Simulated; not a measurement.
**SnSb: response to strain**

Aim: deform SnSb (zz strain of -1 %) and compute stress, forces and field gradients with LAPW, PAW and all-electron datasets made for the crystal.

Computed with an electronic-structure code (DFT LDA, scalar-relativistic, unless a step's input says otherwise).

## (1) The structure to begin with

The structure is cubic, space group Fm-3m (No. 225). Conventional cell: a = 6.130 Å, b = 6.130 Å, c = 6.130 Å, α = 90.00°, β = 90.00°, γ = 90.00°. Sn (site symmetry m-3m) has 6 Sb at 3.06 Å as nearest neighbours. Around Sb (site symmetry m-3m) lie 6 Sn at 3.06 Å.

As a file:

```
CELL_PARAMETERS angstrom
0.00000 3.06500 3.06500
3.06500 0.00000 3.06500
3.06500 3.06500 0.00000
ATOMIC_POSITIONS crystal
Sn 0.00000 0.00000 0.00000
Sb 0.50000 0.50000 0.50000
```

Atoms are numbered in the order of the input: Sn1, Sb2.

## (2) After the deformation

Space group Fm-3m before, I4/mmm after.

## (3) All-electron LAPW

The input, input.yaml:

```yaml
crystal:
  lattice:
    - [0.0, 3.065, 3.03435]
    - [3.065, 0.0, 3.03435]
    - [3.065, 3.065, 0.0]
  atoms:
    - { symbol: Sn, position: [0.0, 0.0, 0.0] }
    - { symbol: Sb, position: [0.5, 0.5, 0.5] }
kpoints:
  mp_grid: { grid: [9, 9, 9] }
  band_path:
    path:
      - [0.0, 0.0, 0.0]
      - [0.0, 0.5, 0.5]
      - [0.25, 0.75, 0.5]
      - [0.0, 0.5, 0.0]
      - [0.0, 0.0, 0.0]
      - [0.5, 0.5, 0.0]
      - [0.3775380063, 0.6224619937, 0.0]
      - [-0.3775380063, 0.3775380063, 0.0]
      - [0.0, 0.0, 0.0]
    npoints: 5
scf:
  occupations: { method: fermi_dirac, width: 0.03 }
hamiltonian:
  xc: lda
  pseudopotentials: { kind: all_electron, lapw: { basis_error: 0.001 } }
output:
  forces: true
  stress: true
  eigenvalues: true
```

Command:

```console
$ dft run input.yaml --threads 1 --pin off --max-ram 3072MiB --backend cpu --events-out ev --progress --plain --runs-dir out
```

Standard output (excerpt; [...] marks lines left out):

```text
LAPW: plane waves up to 7.391 Å⁻¹, error target 1.0e-3 eV per atom; small_component_spin mean_spin; Sn in spheres of 1.523 Å, 22 of its electrons in bands, Dirac shells []; Sb in spheres of 1.511 Å, 23 of its electrons in bands, Dirac shells []
[...]
Pseudopotentials: kind: all_electron
Pseudopotential: Sn, LAPW, valence charge 22, Koelling and Harmon's equation, gaussian nucleus
Pseudopotential: Sb, LAPW, valence charge 23, Koelling and Harmon's equation, gaussian nucleus
Functional definition: SPW92
[...]
Crystal: 2 atoms, lattice volume = 57.011 Å³
Basis set: ecut = 208.10585352607256 eV, 379 PW (Γ), exchange–correlation at level 2
Bands: 27, of which v1, the nominal top of the filled ones, is band 23 counted from 1 (22 counted from 0)
Symmetry: 16 space group operations
Space group: I4/mmm (ITA 139), of the structure as read, at distance tolerance 3.8e-5 Å
k-points: 75 of 729
[...]
SCF iter   1: F=—  HF=-344164.663258 eV  |F-HF|=—  |Δ(HF+E_count)|=         —  Δρ=1.06e-2  dr2=7.37e-2  ethr=1.63e-4  ⟨swp⟩=3.0  Hψ=13462  notcnv=0
[...]
SCF iter   9: F=-344164.632485 eV  HF=-344164.632485 eV  |F-HF|=1.16e-8  |Δ(HF+E_count)|=   6.64e-8  Δρ=6.90e-6  dr2=4.52e-8  ethr=8.01e-10  ⟨swp⟩=2.0  Hψ=6048  notcnv=0
[...]
NSCF: frozen V_eff on 41 k-points
SCF converged after 9 iterations
Free energy (F): -344164.632485 eV
[...]
E sigma→0 (E₀):  -344164.629809 eV
Entropy (-TS):   -0.005352 eV (-2.676 meV/atom)
Fermi energy:    12.656806 eV
[...]
--- Forces (eV/Å), atoms counted from 1 ---
  atom   1  Sn     0.00000000     0.00000000     0.00000000
  atom   2  Sb    -0.00000000    -0.00000000    -0.00000000
[...]
--- Stress (GPa, compression-positive) ---
       -2.188636       0.000000      -0.000000
        0.000000      -2.188636      -0.000000
       -0.000000      -0.000000      -1.402458
  P = ⅓ Tr σ = -1.9266 GPa (-19.266 kbar)
--- Band table (eV; the first three rows and the last of 75) ---
[...]
```

Run time: 26 s. Hardware: 1 thread of Arm Neoverse V2, shared host; peak memory 0.41 GiB.

Read from it: pressure -1.93 GPa; no gap.

## (4) Frozen-core PAW

The input, input.yaml:

```yaml
crystal:
  lattice:
    - [0.0, 3.065, 3.03435]
    - [3.065, 0.0, 3.03435]
    - [3.065, 3.065, 0.0]
  atoms:
    - { symbol: Sn, position: [0.0, 0.0, 0.0] }
    - { symbol: Sb, position: [0.5, 0.5, 0.5] }
kpoints:
  mp_grid: { grid: [9, 9, 9] }
scf:
  occupations: { method: fermi_dirac, width: 0.03 }
hamiltonian:
  xc: lda
  pseudopotentials: { kind: paw }
output:
  forces: true
  stress: true
  eigenvalues: true
  efg: { contact_densities: true }
  write_density: true
  write_potential: true
  elf: true
  volumetric_format: npy
```

Command:

```console
$ dft run input.yaml --threads 1 --pin off --max-ram 3072MiB --backend cpu --events-out ev --progress --plain --runs-dir out
```

Standard output (excerpt; [...] marks lines left out):

```text
Sn, Sb: output.efg is read without spin–orbit coupling, which moves field gradients at and beside such atoms by some per cent and up to a factor of two; PAW files take it under magnetization.noncollinear and magnetization.spin_orbit
[...]
Pseudopotentials: kind: paw
Pseudopotential: Sn, paw, valence charge 14, recommended cutoff 420 eV (normal)
Pseudopotential: Sb, paw, valence charge 15, recommended cutoff 420 eV (normal)
Functional definition: SPW92
[...]
Crystal: 2 atoms, lattice volume = 57.011 Å³
Basis set: ecut = 420 eV, 1115 PW (Γ)
Bands: 19, of which v1, the nominal top of the filled ones, is band 15 counted from 1 (14 counted from 0)
Symmetry: 16 space group operations
Space group: I4/mmm (ITA 139), of the structure as read, at distance tolerance 3.8e-5 Å
k-points: 75 of 729
[...]
  atom   1  Sn     0.00000000     0.00000000    -0.00000000
  atom   2  Sb     0.00000000    -0.00000000    -0.00000000
[...]
--- Stress (GPa, compression-positive) ---
       -2.212286       0.000000      -0.000000
        0.000000      -2.212286      -0.000000
       -0.000000      -0.000000      -1.426120
  P = ⅓ Tr σ = -1.9502 GPa (-19.502 kbar)
--- PAW observables at the nuclei: V_zz in 10²¹ V/m², potentials from the cell's mean, atoms counted from 1 ---
  atom   1  Sn V_zz =    -0.691562   η = 0.0000   by run symmetry: allowed
            electrostatic potential = -8173.514639 V   contact ρ = 1231490.086178 e/Å³
  atom   2  Sb V_zz =    +0.772457   η = 0.0000   by run symmetry: allowed
            electrostatic potential = -8410.281061 V   contact ρ = 1344763.530986 e/Å³
--- Band table (eV; the first three rows and the last of 75) ---
  k-point 0: bands = ["-18.8137", "-18.8062", "-18.7966", "-18.7966", "-18.7917", "-11.4325", "-11.4305", "-11.4192", "-11.4192", "-11.4176", "-1.9476", "7.3532", "8.9967", "9.1364", "9.1364", "14.3362", "14.3362", "14.6336", "15.3898"]
[...]
```

Run time: 7.6 s. Hardware: 1 thread of Arm Neoverse V2, shared host; peak memory 0.42 GiB.

Result: pressure -1.95 GPa; no gap; Vzz Sn1 -0.69 (η = 0.00), Sb2 0.77 (η = 0.00) (10²¹ V/m²).

The fields are shown in the conventional cell of this run's space group, carried over from its grid by interpolation.

Density in a lattice plane of the grid's cell (edges 4.33 and 6.07 Å, at 0.000 of the third edge), which holds Sn and Sb.

Values in e/Å³, 12 rows by 8 columns:
```
 5.43  1.78  0.27  0.08  0.05  0.08  0.27  1.78
 0.53  0.32  0.12  0.05  0.03  0.05  0.12  0.32
 0.27  0.19  0.09  0.04  0.03  0.04  0.09  0.19
 0.56  0.36  0.15  0.06  0.03  0.06  0.15  0.36
 5.96  1.65  0.31  0.09  0.05  0.09  0.31  1.65
23.05  4.81  0.44  0.12  0.07  0.12  0.44  4.81
 5.96  1.65  0.31  0.09  0.05  0.09  0.31  1.65
 0.56  0.36  0.15  0.06  0.03  0.06  0.15  0.36
 0.27  0.19  0.09  0.04  0.03  0.04  0.09  0.19
 0.53  0.32  0.12  0.05  0.03  0.05  0.12  0.32
 5.43  1.78  0.27  0.08  0.05  0.08  0.27  1.78
16.55  4.58  0.41  0.11  0.07  0.11  0.41  4.58
```
Columns run along the first of these edges and rows up along the second, over one cell in 8 and 12 even steps from the bottom left corner. Atoms in the plane (fractional): Sn at (0.00, 0.00), Sb at (0.00, 0.50).

ELF in the same plane.

Ten even steps from ' ' (0.00) to '@' (0.53):
```
    ::++****++--::..::--++****++::  
::--++******==::......::==******++--
**********++--....  ....--++********
######**++--....      ....--++**####
@@@@%%##++--..          ..--++##%%@@
@@@@@@@@##==::..      ..::==##@@@@@@
**####%%%%##==::..  ..::==##%%%%####
::--++**%%@@**--......--**@@%%**++--
    ::++##%%%%==::..::==%%%%##++::  
    ..==##%%%%++::..::++%%%%##==..  
    ::++##%%%%==::..::==%%%%##++::  
::--++**%%@@**--......--**@@%%**++--
**####%%%%##==::..  ..::==##%%%%####
@@@@@@@@##==::..      ..::==##@@@@@@
@@@@%%##++--..          ..--++##%%@@
######**++--....      ....--++**####
**********++--....  ....--++********
::--++******==::......::==******++--
    ::++****++--::..::--++****++::  
    ..==****++--::..::--++****==..  
```
Columns run along the first of these edges and rows up along the second, over one cell in 18 and 20 even steps from the bottom left corner. Atoms in the plane (fractional): Sn at (0.00, 0.00), Sb at (0.00, 0.50).

Both are smooth fields of the valence electrons: close to the nuclei they are not physical.

The highest ELF values outside the cores: 0.57 on the Sb–Sn line, 1.4 Å from Sb.

## (5) All-electron PAW on datasets made for the crystal

Changes to input.yaml since step 4:

```diff
@@ -14,3 +14,3 @@
   xc: lda
-  pseudopotentials: { kind: paw }
+  pseudopotentials: { kind: all_electron, datasets: crystal }
 output:
@@ -20,5 +20 @@
   efg: { contact_densities: true }
-  write_density: true
-  write_potential: true
-  elf: true
-  volumetric_format: npy
```

Command:

```console
$ dft run input.yaml --threads 1 --pin off --max-ram 3072MiB --backend cpu --events-out ev --progress --plain --runs-dir out
```

Standard output (excerpt; [...] marks lines left out):

```text
[...]
Sn, Sb: output.efg is read without spin–orbit coupling, which moves field gradients at and beside such atoms by some per cent and up to a factor of two; PAW files take it under magnetization.noncollinear and magnetization.spin_orbit
[...]
Pseudopotentials: kind: all_electron
Pseudopotential: Sn, paw, valence charge 14, recommended cutoff 240 eV (normal), Koelling and Harmon's equation, gaussian nucleus
Pseudopotential: Sb, paw, valence charge 15, recommended cutoff 240 eV (normal), Koelling and Harmon's equation, gaussian nucleus
Functional definition: SPW92
[...]
Crystal: 2 atoms, lattice volume = 57.011 Å³
Basis set: ecut = 240 eV, 515 PW (Γ)
Bands: 19, of which v1, the nominal top of the filled ones, is band 15 counted from 1 (14 counted from 0)
Symmetry: 16 space group operations
Space group: I4/mmm (ITA 139), of the structure as read, at distance tolerance 3.8e-5 Å
[...]
  atom   1  Sn     0.00000000     0.00000000     0.00000000
  atom   2  Sb    -0.00000000     0.00000000    -0.00000000
[...]
--- Stress (GPa, compression-positive) ---
       -2.190108       0.000000      -0.000000
        0.000000      -2.190108      -0.000000
       -0.000000      -0.000000      -1.403699
  P = ⅓ Tr σ = -1.9280 GPa (-19.280 kbar)
--- PAW observables at the nuclei: V_zz in 10²¹ V/m², potentials from the cell's mean, atoms counted from 1 ---
  atom   1  Sn V_zz =    -0.705840   η = 0.0000   by run symmetry: allowed
            electrostatic potential = -8169.491190 V   contact ρ = 1231372.620949 e/Å³
  atom   2  Sb V_zz =    +0.768486   η = 0.0000   by run symmetry: allowed
            electrostatic potential = -8406.182934 V   contact ρ = 1344615.810652 e/Å³
--- Band table (eV; the first three rows and the last of 75) ---
  k-point 0: bands = ["-15.9891", "-15.9822", "-15.9718", "-15.9718", "-15.9673", "-8.6154", "-8.6133", "-8.6014", "-8.6014", "-8.5998", "0.8564", "10.1598", "11.7998", "11.9394", "11.9394", "17.1381", "17.1381"]
[...]
```

Wall time 11 s (1 thread of Arm Neoverse V2, shared host); peak memory 0.48 GiB.

Read from it: pressure -1.93 GPa; no gap; Vzz Sn1 -0.71 (η = 0.00), Sb2 0.77 (η = 0.00) (10²¹ V/m²).

## (6) Stress and forces compared

Stress (GPa, compression positive):

```
          method     xx     yy     zz    yz    xz    xy
            LAPW  -2.19  -2.19  -1.40  0.00  0.00  0.00
             PAW  -2.21  -2.21  -1.43  0.00  0.00  0.00
crystal datasets  -2.19  -2.19  -1.40  0.00  0.00  0.00
```

```
          method  pressure (GPa)  Vzz Sn1 (10²¹ V/m²)  Vzz Sb2 (10²¹ V/m²)  SCF cycles, all passes
            LAPW           -1.93                    –                    –                       9
             PAW           -1.95                -0.69                 0.77                       7
crystal datasets           -1.93                -0.71                 0.77                       8
```

## (7) Outcome

```
                                 quantity                                              value
                                 pressure  LAPW -1.93, PAW -1.95, crystal datasets -1.93 GPa
largest shear or deviatoric stress (LAPW)                                           0.52 GPa
```

The largest part of the stress beyond the pressure is 0.52 GPa in size, in the zz component; the atoms are carried along and not relaxed. No run of the undeformed cell stands beside it, so the pressure holds what the given cell had before the change. PAW: stress within 0.02 GPa of LAPW. Crystal datasets: stress within 0.01 GPa of LAPW. Spin-orbit coupling is left out, though the cell holds Sb; in elements this heavy it can shift bands and gaps by tenths of an eV.
